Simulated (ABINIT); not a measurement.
The system is Si.

```xyz
4
Lattice="3.8313 0.0000 0.0000 -1.9157 3.3180 0.0000 0.0000 0.0000 6.3326" Properties=species:S:1:pos:R:3 pbc="T T T"
Si    1.9157    1.1060    5.9336
Si    0.0000    2.2120    2.7673
Si    1.9157    1.1060    3.5653
Si    0.0000    2.2120    0.3990
```

This isn't the form of Si at room conditions, which is diamond.

| Property | Result |
| --- | --- |
| Program | ABINIT 10.8.3 (patched build) |
| Task | relaxation of cell and atoms |
| Functional | LDA |
| Potentials or basis | PseudoDojo NC SR LDA v0.4.1 standard |
| Cutoff | 435 eV |
| k mesh | 6 × 6 × 3 |
| Occupations | fermi-dirac, width 0.05 eV |
| Spin | no spin polarisation |

At the start: pressure -2.3 GPa; volume 20.13 Å³/atom.

Problem. How do energy, volume and symmetry change on relaxing?

Solution. Over 6 steps the energy falls by 3.8 meV/atom and the volume is 19.62 Å³/atom (-2.5 %); space group P6_3/mmc (No. 194, to 0.05 Å).

Step by step:
| step | energy change (eV) | largest force (eV/Å) | pressure (GPa) | volume (Å³) |
| --- | --- | --- | --- | --- |
| 1 | 0.0000 | 0.0203 | -2.34 | 80.50 |
| 2 | -0.0073 | 0.0126 | -1.71 | 79.93 |
| 3 | -0.0153 | 0.0056 | 0.06 | 78.41 |
| 4 | -0.0153 | 0.0030 | 0.00 | 78.46 |
| 5 | -0.0153 | 0.0016 | 0.00 | 78.46 |
| 6 | -0.0153 | 0.0003 | 0.00 | 78.46 |

Final structure:
```xyz
4
Lattice="3.7991 0.0000 0.0000 -1.8996 3.2901 0.0000 0.0000 0.0000 6.2770" Properties=species:S:1:pos:R:3 pbc="T T T"
Si    1.8996    1.0967    5.8820
Si    0.0000    2.1934    2.7435
Si    1.8996    1.0967    3.5335
Si    0.0000    2.1934    0.3950
```

The LDA cell relaxation behind this (4 atoms in its input) needed 16 s on 4 MPI ranks of Arm Neoverse V1. Command: `mpirun --bind-to none -np 4 abinit run.abi > log 2>&1`. The host was shared, so the time is rough.
